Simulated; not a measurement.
# C7H20N2Si2: one molecule under many settings

Aim: run C7H20N2Si2 under a spread of inputs, and see what each costs and gives.

The runs use an electronic-structure code, Gaussian basis; the settings change from run to run.

## (1) The geometry

The structure was relaxed beforehand with PBE0-D4 in a triple-zeta def2 set.

31 atoms, charge 0, spin multiplicity 1.

Atoms are counted from 1 here; the program's logs count them from 0.

Bond lengths: C1–Si2 1.880 Å, C1–H12 1.094 Å, C1–H13 1.094 Å, C1–H14 1.094 Å, Si2–C3 1.871 Å, Si2–C4 1.871 Å, Si2–N5 1.726 Å, C3–H15 1.094 Å, C3–H16 1.093 Å, C3–H17 1.093 Å, C4–H18 1.093 Å, C4–H19 1.093 Å, C4–H20 1.094 Å, N5–C6 1.268 Å, C6–N7 1.360 Å, C6–H21 1.103 Å, N7–Si8 1.768 Å, N7–H22 1.007 Å and more. Angles: Si2–C1–H12 111.7°, Si2–C1–H13 111.7°, Si2–C1–H14 110.4°, H12–C1–H13 108.0°, H12–C1–H14 107.4°, H13–C1–H14 107.4°, C1–Si2–C3 109.5°, C1–Si2–C4 109.5°, C1–Si2–N5 112.6°, C3–Si2–C4 109.8°, C3–Si2–N5 107.8°, C4–Si2–N5 107.8°, Si2–C3–H15 111.4°, Si2–C3–H16 110.6°, Si2–C3–H17 110.9°, H15–C3–H16 108.0°, H15–C3–H17 108.0°, H16–C3–H17 107.8° and more.

## (2) wB97M-V/def2-TZVP

Options: charge +1, multiplicity 2, coordinates scaled by 1.05, high accuracy.

in.yaml reads:

```yaml
crystal:
  periodic: [false, false, false]
  atoms:
    - {symbol: C, position_ang: [-0.402579, 0.208491, 3.811562]}
    - {symbol: Si, position_ang: [-1.250989, -0.248414, 2.089194]}
    - {symbol: C, position_ang: [-2.838241, 0.877817, 1.822443]}
    - {symbol: C, position_ang: [-1.773477, -2.141949, 2.098901]}
    - {symbol: N, position_ang: [-0.144154, 0.012636, 0.678246]}
    - {symbol: C, position_ang: [1.108137, 0.462391, 0.716457]}
    - {symbol: N, position_ang: [1.898945, 0.633649, -0.459591]}
    - {symbol: Si, position_ang: [1.283237, 0.254188, -2.169369]}
    - {symbol: C, position_ang: [2.815413, 0.694555, -3.318889]}
    - {symbol: C, position_ang: [-0.250253, 1.388557, -2.605556]}
    - {symbol: C, position_ang: [0.833538, -1.644035, -2.321986]}
    - {symbol: H, position_ang: [0.528123, -0.434101, 4.010994]}
    - {symbol: H, position_ang: [-0.087297, 1.312092, 3.850844]}
    - {symbol: H, position_ang: [-1.134897, 0.029853, 4.678033]}
    - {symbol: H, position_ang: [-3.613624, 0.713204, 2.653188]}
    - {symbol: H, position_ang: [-3.338306, 0.637872, 0.817658]}
    - {symbol: H, position_ang: [-2.555639, 1.990331, 1.816376]}
    - {symbol: H, position_ang: [-0.860074, -2.818917, 2.257009]}
    - {symbol: H, position_ang: [-2.255575, -2.431893, 1.098536]}
    - {symbol: H, position_ang: [-2.528784, -2.364167, 2.934712]}
    - {symbol: H, position_ang: [1.660567, 0.750858, 1.692169]}
    - {symbol: H, position_ang: [2.879250, 0.997294, -0.302595]}
    - {symbol: H, position_ang: [3.109442, 1.800621, -3.226401]}
    - {symbol: H, position_ang: [3.734367, 0.055766, -3.062279]}
    - {symbol: H, position_ang: [2.557025, 0.498419, -4.420085]}
    - {symbol: H, position_ang: [-1.110533, 1.180738, -1.877858]}
    - {symbol: H, position_ang: [-0.617046, 1.182078, -3.674116]}
    - {symbol: H, position_ang: [0.024133, 2.500474, -2.532993]}
    - {symbol: H, position_ang: [0.480117, -1.893350, -3.385906]}
    - {symbol: H, position_ang: [1.741850, -2.304387, -2.085715]}
    - {symbol: H, position_ang: [-0.005446, -1.907918, -1.587601]}
basis:
  gaussian: {orbitals: def2-TZVP}
total_charge: 1
magnetization: {spin_polarized: true, initial_magnetization: 1}
hamiltonian: {xc: {name: wB97M-V}}
accuracy: high
output: {forces: true}
```

Run with:

```bash
> dft run in.yaml --threads 11 --pin off --events-out ev --progress --plain --max-ram 120832MiB --backend cuda --devices 0, --max-vram 75GiB
```

Log, shortened:

```text
Functional definition: wB97M-V
  name "wB97M-V"
  cite "Mardirossian & Head-Gordon, J. Chem. Phys. 144, 214110 (2016) doi:10.1063/1.4952647"
  cite "Becke, J. Chem. Phys. 107, 8554 (1997) doi:10.1063/1.475007"
  cite "Vydrov & Van Voorhis, J. Chem. Phys. 133, 244103 (2010) doi:10.1063/1.3521275"
  # Of w^i u^j: cxij and so on, Table III.
[...]
  gx(w, u) = 1 - cx + cx01*u + cx10*w
  gss(w, u) = css00 + css04*u^4 + css10*w + css20*w^2 + css43*w^4*u^3
  gos(w, u) = cos00 + cos10*w + (cos20 + cos21*u)*w^2 + (cos60 + cos61*u)*w^6
[...]
      + integral(e_c_pw_mod_opposite_spin*gos(b97_w_opposite, b97_u_opposite)) + vv10(b, c)
9164 factors; integrals over basis functions are off by at most 2.3e-7 eV
1059 factors; integrals over basis functions are off by at most 2.4e-9 eV
[...]
mean field -26312.22668649 eV, -966.9564956606 hartree, gradient 2.9e-8 eV, S^2 0.786019; 2 other end points of the search recorded, 0 dependent functions left out
[...]
reference -26312.22669552 eV, -966.9564959926 hartree; 52, 51 occupied and 421, 422 virtual orbitals, 9164 factors
Total energy: -26312.22669552 eV, -966.9564959926 hartree
Atom 0 at    -0.402579     0.208491     3.811562 Å, force     0.317581     0.103441    -0.095506 eV/Å
Atom 1 at    -1.250989    -0.248414     2.089194 Å, force    -1.182167    -0.243808     1.919973 eV/Å
Atom 2 at    -2.838241     0.877817     1.822443 Å, force    -0.035206     0.360115    -0.547640 eV/Å
[...]
Atom 15 at    -3.338306     0.637872     0.817658 Å, force     0.707241     0.328704     1.448821 eV/Å
Atom 16 at    -2.555639     1.990331     1.816376 Å, force    -0.401720    -1.600449     0.033822 eV/Å
Atom 17 at    -0.860074    -2.818917     2.257009 Å, force    -1.311725     0.981038    -0.203115 eV/Å
Atom 18 at    -2.255575    -2.431893     1.098536 Å, force     0.673394     0.422167     1.440341 eV/Å
Atom 19 at    -2.528784    -2.364167     2.934712 Å, force     1.133256     0.558101    -1.169167 eV/Å
Atom 20 at     1.660567     0.750858     1.692169 Å, force    -0.884233    -0.461161    -1.547742 eV/Å
Atom 21 at     2.879250     0.997294    -0.302595 Å, force    -1.456772    -0.525959    -0.086198 eV/Å
Atom 22 at     3.109442     1.800621    -3.226401 Å, force    -0.425128    -1.567417    -0.146068 eV/Å
Atom 23 at     3.734367     0.055766    -3.062279 Å, force    -1.307837     0.897153    -0.377908 eV/Å
Atom 24 at     2.557025     0.498419    -4.420085 Å, force     0.262894     0.249260     1.648828 eV/Å
Atom 25 at    -1.110533     1.180738    -1.877858 Å, force     1.183460     0.286580    -1.054388 eV/Å
Atom 26 at    -0.617046     1.182078    -3.674116 Å, force     0.680940     0.173646     1.563085 eV/Å
Atom 27 at     0.024133     2.500474    -2.532993 Å, force    -0.384550    -1.597016    -0.119454 eV/Å
Atom 28 at     0.480117    -1.893350    -3.385906 Å, force     0.548104     0.553394     1.526604 eV/Å
Atom 29 at     1.741850    -2.304387    -2.085715 Å, force    -1.296386     0.952311    -0.354792 eV/Å
Atom 30 at    -0.005446    -1.907918    -1.587601 Å, force     1.157599     0.353862    -1.062622 eV/Å
Dipole moment:     0.694558     0.249435     0.017431 e Å
```

Run time: 29 s. Hardware: 1 × H100 with 11 threads of AMD EPYC 7R13, shared host; peak host memory 3.8 GiB.

Largest force 2.994 eV/Å, ⟨S²⟩ 0.786.

## (3) PBE/def2-SVP

Options: multiplicity 3, restricted open-shell orbitals, a grid of angular degree 23, D3(BJ) with three-body dispersion.

in.yaml reads:

```yaml
crystal:
  periodic: [false, false, false]
  atoms:
    - {symbol: C, position_ang: [-0.383408, 0.198563, 3.630059]}
    - {symbol: Si, position_ang: [-1.191418, -0.236585, 1.989708]}
    - {symbol: C, position_ang: [-2.703087, 0.836016, 1.735660]}
    - {symbol: C, position_ang: [-1.689026, -2.039951, 1.998953]}
    - {symbol: N, position_ang: [-0.137290, 0.012035, 0.645948]}
    - {symbol: C, position_ang: [1.055368, 0.440372, 0.682340]}
    - {symbol: N, position_ang: [1.808519, 0.603476, -0.437705]}
    - {symbol: Si, position_ang: [1.222131, 0.242084, -2.066065]}
    - {symbol: C, position_ang: [2.681346, 0.661481, -3.160846]}
    - {symbol: C, position_ang: [-0.238336, 1.322436, -2.481482]}
    - {symbol: C, position_ang: [0.793846, -1.565748, -2.211415]}
    - {symbol: H, position_ang: [0.502975, -0.413429, 3.819994]}
    - {symbol: H, position_ang: [-0.083140, 1.249612, 3.667470]}
    - {symbol: H, position_ang: [-1.080854, 0.028432, 4.455270]}
    - {symbol: H, position_ang: [-3.441547, 0.679242, 2.526846]}
    - {symbol: H, position_ang: [-3.179339, 0.607497, 0.778722]}
    - {symbol: H, position_ang: [-2.433941, 1.895553, 1.729882]}
    - {symbol: H, position_ang: [-0.819118, -2.684683, 2.149533]}
    - {symbol: H, position_ang: [-2.148166, -2.316088, 1.046225]}
    - {symbol: H, position_ang: [-2.408366, -2.251588, 2.794964]}
    - {symbol: H, position_ang: [1.581493, 0.715103, 1.611589]}
    - {symbol: H, position_ang: [2.742143, 0.949804, -0.288186]}
    - {symbol: H, position_ang: [2.961373, 1.714877, -3.072763]}
    - {symbol: H, position_ang: [3.556540, 0.053111, -2.916456]}
    - {symbol: H, position_ang: [2.435261, 0.474685, -4.209605]}
    - {symbol: H, position_ang: [-1.057650, 1.124512, -1.788436]}
    - {symbol: H, position_ang: [-0.587662, 1.125789, -3.499158]}
    - {symbol: H, position_ang: [0.022984, 2.381404, -2.412374]}
    - {symbol: H, position_ang: [0.457255, -1.803191, -3.224672]}
    - {symbol: H, position_ang: [1.658905, -2.194654, -1.986395]}
    - {symbol: H, position_ang: [-0.005187, -1.817065, -1.512001]}
basis:
  gaussian: {orbitals: def2-SVP, final_grid: {core_spheres: 8, valence_spheres: 7, degree: 23}}
magnetization: {spin_polarized: false, initial_magnetization: 2}
hamiltonian: {xc: {name: PBE}, dispersion: d3bjatm}
```

Run with:

```bash
> dft run in.yaml --threads 11 --pin off --events-out ev --progress --plain --max-ram 120832MiB --backend cpu
```

Log, shortened:

```text
Functional definition: PBE
  name "PBE"
  cite "Perdew, Burke & Ernzerhof, Phys. Rev. Lett. 77, 3865 (1996) doi:10.1103/PhysRevLett.77.3865"
  parent pbe
[...]
3002 factors; their error is unknown
[...]
mean field -26284.01989901 eV, -965.9199153402 hartree, gradient 2.5e-6 eV, S^2 2.000000; 8 other end points of the search recorded, 0 dependent functions left out
reference -26284.01998509 eV, -965.9199185036 hartree; 53, 51 occupied and 209, 211 virtual orbitals, 3002 factors
Total energy: -26284.89889313 eV, -965.9522177781 hartree
```

It took 14 s on 11 threads of AMD EPYC 7R13, shared host; peak memory 0.74 GiB.

## (4) wB97/aug-pcseg-2

This run has multiplicity 3, coordinates scaled by 1.25, density fitting with def2-universal-jkfit.

in.yaml reads:

```yaml
crystal:
  periodic: [false, false, false]
  atoms:
    - {symbol: C, position_ang: [-0.479261, 0.248204, 4.537574]}
    - {symbol: Si, position_ang: [-1.489273, -0.295732, 2.487135]}
    - {symbol: C, position_ang: [-3.378858, 1.045020, 2.169575]}
    - {symbol: C, position_ang: [-2.111283, -2.549939, 2.498691]}
    - {symbol: N, position_ang: [-0.171612, 0.015043, 0.807436]}
    - {symbol: C, position_ang: [1.319210, 0.550465, 0.852925]}
    - {symbol: N, position_ang: [2.260649, 0.754345, -0.547132]}
    - {symbol: Si, position_ang: [1.527663, 0.302605, -2.582582]}
    - {symbol: C, position_ang: [3.351682, 0.826852, -3.951058]}
    - {symbol: C, position_ang: [-0.297921, 1.653045, -3.101852]}
    - {symbol: C, position_ang: [0.992307, -1.957185, -2.764269]}
    - {symbol: H, position_ang: [0.628718, -0.516787, 4.774993]}
    - {symbol: H, position_ang: [-0.103924, 1.562015, 4.584338]}
    - {symbol: H, position_ang: [-1.351068, 0.035540, 5.569087]}
    - {symbol: H, position_ang: [-4.301933, 0.849053, 3.158557]}
    - {symbol: H, position_ang: [-3.974174, 0.759371, 0.973402]}
    - {symbol: H, position_ang: [-3.042427, 2.369441, 2.162352]}
    - {symbol: H, position_ang: [-1.023898, -3.355854, 2.686916]}
    - {symbol: H, position_ang: [-2.685208, -2.895111, 1.307781]}
    - {symbol: H, position_ang: [-3.010457, -2.814485, 3.493704]}
    - {symbol: H, position_ang: [1.976866, 0.893879, 2.014486]}
    - {symbol: H, position_ang: [3.427678, 1.187255, -0.360233]}
    - {symbol: H, position_ang: [3.701716, 2.143596, -3.840954]}
    - {symbol: H, position_ang: [4.445675, 0.066388, -3.645570]}
    - {symbol: H, position_ang: [3.044077, 0.593356, -5.262006]}
    - {symbol: H, position_ang: [-1.322063, 1.405640, -2.235545]}
    - {symbol: H, position_ang: [-0.734578, 1.407236, -4.373947]}
    - {symbol: H, position_ang: [0.028730, 2.976755, -3.015467]}
    - {symbol: H, position_ang: [0.571568, -2.253988, -4.030841]}
    - {symbol: H, position_ang: [2.073631, -2.743317, -2.482994]}
    - {symbol: H, position_ang: [-0.006483, -2.271331, -1.890002]}
basis:
  gaussian: {orbitals: aug-pcseg-2, fitting: {mean_field: def2-universal-jkfit}}
magnetization: {spin_polarized: true, initial_magnetization: 2}
hamiltonian: {xc: {name: wB97}}
```

Run with:

```bash
> dft run in.yaml --threads 11 --pin off --events-out ev --progress --plain --max-ram 120832MiB --backend cuda --devices 0, --max-vram 75GiB
```

Log, shortened:

```text
Functional definition: wB97
  name "wB97"
  cite "Chai & Head-Gordon, J. Chem. Phys. 128, 084106 (2008) doi:10.1063/1.2834918"
  cite "Becke, J. Chem. Phys. 107, 8554 (1997) doi:10.1063/1.475007"
[...]
  # The coefficients of nought are those of the uniform gas.
[...]
      + integral(e_c_pw_opposite_spin*poly(b97_u_opposite, 1, cos1, cos2, cos3, cos4))
1295 factors; integrals over basis functions are off by at most 1.3e0 eV
1295 factors; integrals over basis functions are off by at most 5.5e-3 eV
[...]
mean field -26294.43182090 eV, -966.3025464119 hartree, gradient 1.4e-5 eV, S^2 2.023330; 8 other end points of the search recorded, 0 dependent functions left out
reference -26294.43178041 eV, -966.3025449239 hartree; 53, 51 occupied and 921, 923 virtual orbitals, 1295 factors
Total energy: -26294.43178041 eV, -966.3025449239 hartree
```

It took 27 s on 1 × H100 with 11 threads of AMD EPYC 7R13, shared host; peak host memory 2 GiB.

⟨S²⟩ 2.023.

## (5) r2SCAN/pcseg-2

Set apart from the defaults: multiplicity 3, D3(BJ) dispersion.

in.yaml reads:

```yaml
crystal:
  periodic: [false, false, false]
  atoms:
    - {symbol: C, position_ang: [-0.383408, 0.198563, 3.630059]}
    - {symbol: Si, position_ang: [-1.191418, -0.236585, 1.989708]}
    - {symbol: C, position_ang: [-2.703087, 0.836016, 1.735660]}
    - {symbol: C, position_ang: [-1.689026, -2.039951, 1.998953]}
    - {symbol: N, position_ang: [-0.137290, 0.012035, 0.645948]}
    - {symbol: C, position_ang: [1.055368, 0.440372, 0.682340]}
    - {symbol: N, position_ang: [1.808519, 0.603476, -0.437705]}
    - {symbol: Si, position_ang: [1.222131, 0.242084, -2.066065]}
    - {symbol: C, position_ang: [2.681346, 0.661481, -3.160846]}
    - {symbol: C, position_ang: [-0.238336, 1.322436, -2.481482]}
    - {symbol: C, position_ang: [0.793846, -1.565748, -2.211415]}
    - {symbol: H, position_ang: [0.502975, -0.413429, 3.819994]}
    - {symbol: H, position_ang: [-0.083140, 1.249612, 3.667470]}
    - {symbol: H, position_ang: [-1.080854, 0.028432, 4.455270]}
    - {symbol: H, position_ang: [-3.441547, 0.679242, 2.526846]}
    - {symbol: H, position_ang: [-3.179339, 0.607497, 0.778722]}
    - {symbol: H, position_ang: [-2.433941, 1.895553, 1.729882]}
    - {symbol: H, position_ang: [-0.819118, -2.684683, 2.149533]}
    - {symbol: H, position_ang: [-2.148166, -2.316088, 1.046225]}
    - {symbol: H, position_ang: [-2.408366, -2.251588, 2.794964]}
    - {symbol: H, position_ang: [1.581493, 0.715103, 1.611589]}
    - {symbol: H, position_ang: [2.742143, 0.949804, -0.288186]}
    - {symbol: H, position_ang: [2.961373, 1.714877, -3.072763]}
    - {symbol: H, position_ang: [3.556540, 0.053111, -2.916456]}
    - {symbol: H, position_ang: [2.435261, 0.474685, -4.209605]}
    - {symbol: H, position_ang: [-1.057650, 1.124512, -1.788436]}
    - {symbol: H, position_ang: [-0.587662, 1.125789, -3.499158]}
    - {symbol: H, position_ang: [0.022984, 2.381404, -2.412374]}
    - {symbol: H, position_ang: [0.457255, -1.803191, -3.224672]}
    - {symbol: H, position_ang: [1.658905, -2.194654, -1.986395]}
    - {symbol: H, position_ang: [-0.005187, -1.817065, -1.512001]}
basis:
  gaussian: {orbitals: pcseg-2}
magnetization: {spin_polarized: true, initial_magnetization: 2}
hamiltonian: {xc: {name: r2SCAN}, dispersion: d3bj}
output: {forces: true}
```

Same command.

Log, shortened:

```text
Warning: the engine holds no damping parameters fitted to this dispersion correction and functional, so the run takes those fitted to r2scan beside the three-body term, which d3bj leaves out (hamiltonian.dispersion, under Limitations)
Functional definition: r2SCAN
  name "r2SCAN"
  cite "Furness, Kaplan, Ning, Perdew & Sun, J. Phys. Chem. Lett. 11, 8208 (2020) doi:10.1021/acs.jpclett.0c02405"
  cite "Furness, Kaplan, Ning, Perdew & Sun, J. Phys. Chem. Lett. 11, 9248 (2020) doi:10.1021/acs.jpclett.0c03077"
  parent r2scan
[...]
2980 factors; their error is unknown
[...]
mean field -26317.18582513 eV, -967.1387406444 hartree, gradient 7.5e-6 eV, S^2 2.009632; 6 other end points of the search recorded, 0 dependent functions left out
[...]
reference -26317.18585901 eV, -967.1387418893 hartree; 53, 51 occupied and 565, 567 virtual orbitals, 2980 factors
Total energy: -26317.47785925 eV, -967.1494727001 hartree
[...]
Atom 20 at     1.581493     0.715103     1.611589 Å, force    -0.165896    -0.302725    -0.179524 eV/Å
Atom 21 at     2.742143     0.949804    -0.288186 Å, force     0.022901     0.092099    -0.009020 eV/Å
Atom 22 at     2.961373     1.714877    -3.072763 Å, force    -0.005750    -0.036097    -0.014957 eV/Å
Atom 23 at     3.556540     0.053111    -2.916456 Å, force    -0.026286     0.021327    -0.022725 eV/Å
Atom 24 at     2.435261     0.474685    -4.209605 Å, force     0.031745     0.008639     0.018194 eV/Å
Atom 25 at    -1.057650     1.124512    -1.788436 Å, force    -0.032474     0.006089     0.009392 eV/Å
Atom 26 at    -0.587662     1.125789    -3.499158 Å, force    -0.029550     0.018020     0.017596 eV/Å
Atom 27 at     0.022984     2.381404    -2.412374 Å, force    -0.019185    -0.038506     0.011246 eV/Å
Atom 28 at     0.457255    -1.803191    -3.224672 Å, force     0.003972     0.016388    -0.004384 eV/Å
Atom 29 at     1.658905    -2.194654    -1.986395 Å, force    -0.037204     0.033611     0.003533 eV/Å
Atom 30 at    -0.005187    -1.817065    -1.512001 Å, force     0.021935    -0.021829    -0.010788 eV/Å
Dipole moment:     0.194929     0.089168    -0.099970 e Å
```

It took 11 s on 1 × H100 with 11 threads of AMD EPYC 7R13, shared host; peak host memory 1.6 GiB.

Largest force 7.745 eV/Å, dipole 1.14 D, ⟨S²⟩ 2.010.

(Part 1 of 2 ends here.)
